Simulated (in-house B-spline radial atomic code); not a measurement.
**Pu⁸⁺: highest level by several methods**

Aim: see how far minus the highest orbital energy of Pu⁸⁺ stands from its tabulated ionisation energy, method by method.

Program: in-house B-spline radial atomic code version 1. Level of theory: scalar-relativistic (X2C), several functionals, spin-polarised; spherical all-electron atom at the radial basis limit. These are calculated values, not measurements, unless marked.

## Step 1: What is computed

- element: plutonium (Z = 94)
- charge: +8
- electrons: 86
- configuration: [Xe] 4f14 5d10 5f3 6s2 6p3
- nucleus: Fermi, rms radius 5.895 fm

Outer shells as boxes (Hund's rule):

[Xe] 4f14 5d10 5f3 6s2 6p3
```
[Xe] core
4f [↑↓][↑↓][↑↓][↑↓][↑↓][↑↓][↑↓]
5d [↑↓][↑↓][↑↓][↑↓][↑↓]
5f [↑ ][↑ ][↑ ][  ][  ][  ][  ]
6s [↑↓]
6p [↑ ][↑ ][↑ ]
```

Where spins are not typed, each open shell is filled with up spins first.

## Step 2: LDA (VWN5)

Settings of the run:

```ini
Z = 94
electrons = 86.0
configuration = [Xe] 4f14 5d10 5f3 6s2 6p3
hamiltonian = x2c
method = lda,vwn
spin_polarised = True
nucleus = fermi
rms_radius = 5.8948
mass_number = 244
atomic_mass = 244.064204401
speed_of_light = 137.035999084
```

## Step 3: BP86, a GGA

The settings differ from step 2 so:

```diff
@@ -4,3 +4,3 @@
 hamiltonian = x2c
-method = lda,vwn
+method = b88,p86
 spin_polarised = True
```

## Step 4: AM05, a GGA

The settings differ from step 3 so:

```diff
@@ -4,3 +4,3 @@
 hamiltonian = x2c
-method = b88,p86
+method = am05
 spin_polarised = True
```

## Step 5: Hartree-Fock

The settings differ from step 4 so:

```diff
@@ -4,3 +4,3 @@
 hamiltonian = x2c
-method = am05
+method = hf
 spin_polarised = True
```

## Step 6: revTPSS, a meta-GGA

The settings differ from step 5 so:

```diff
@@ -4,3 +4,3 @@
 hamiltonian = x2c
-method = hf
+method = revtpss,revtpss
 spin_polarised = True
```

## Step 7: r2SCAN, a meta-GGA

The settings differ from step 6 so:

```diff
@@ -4,3 +4,3 @@
 hamiltonian = x2c
-method = revtpss,revtpss
+method = r2scan
 spin_polarised = True
```

Q: The tabulated ionisation energy is 124 ± 6 eV (tabulated theoretical; NIST Atomic Spectra Database). What does each method give, and which comes nearest?

The runs gave:

| method | rung | total energy (hartree) | −ε highest (eV) | −ε less tabulated (eV) |
| --- | --- | --- | --- | --- |
| LDA (VWN5) | LDA | -29549.0988 | 106.54 (5f up) | -17.46 |
| BP86 | GGA | -29569.0540 | 106.42 (5f up) | -17.58 |
| AM05 | GGA | -29550.4432 | 106.44 (5f up) | -17.56 |
| revTPSS | meta-GGA | -29562.2525 | 106.31 (5f up) | -17.69 |
| r2SCAN | meta-GGA | -29565.3761 | 106.23 (5f up) | -17.77 |
| Hartree-Fock | Hartree-Fock | -29557.8154 | 114.80 (5f up) | -9.20 |

Tables give 124 ± 6 eV (tabulated theoretical; NIST Atomic Spectra Database) for the ionisation energy. Hartree-Fock misses by -9.20 eV, the least, and r2SCAN by -17.77 eV (14 %), the most. Mean absolute error by rung (exchange-only levels left out): LDA 17.46 eV, GGA 17.57 eV, meta-GGA 17.73 eV, Hartree-Fock 9.20 eV. Relativistic terms that these runs lack, spin-orbit coupling above all, can be far larger than the gaps between close methods, so the nearest may be so by luck. Spin-orbit coupling is left out. Open shells are averaged (over orientations, and over spins where the run is restricted), while tables refer to the lowest levels. The semilocal levels all lie too high, since self-interaction spoils the long-range potential; for them −ε is no ionisation energy.

Members of this set that are not shown: 4 used exact exchange with fractional occupations of an open shell, which is unsound here.

Cost: 6 timed runs behind this took 0.24 to 0.56 s of wall time each (median 0.35 s), on one thread (processor not recorded).
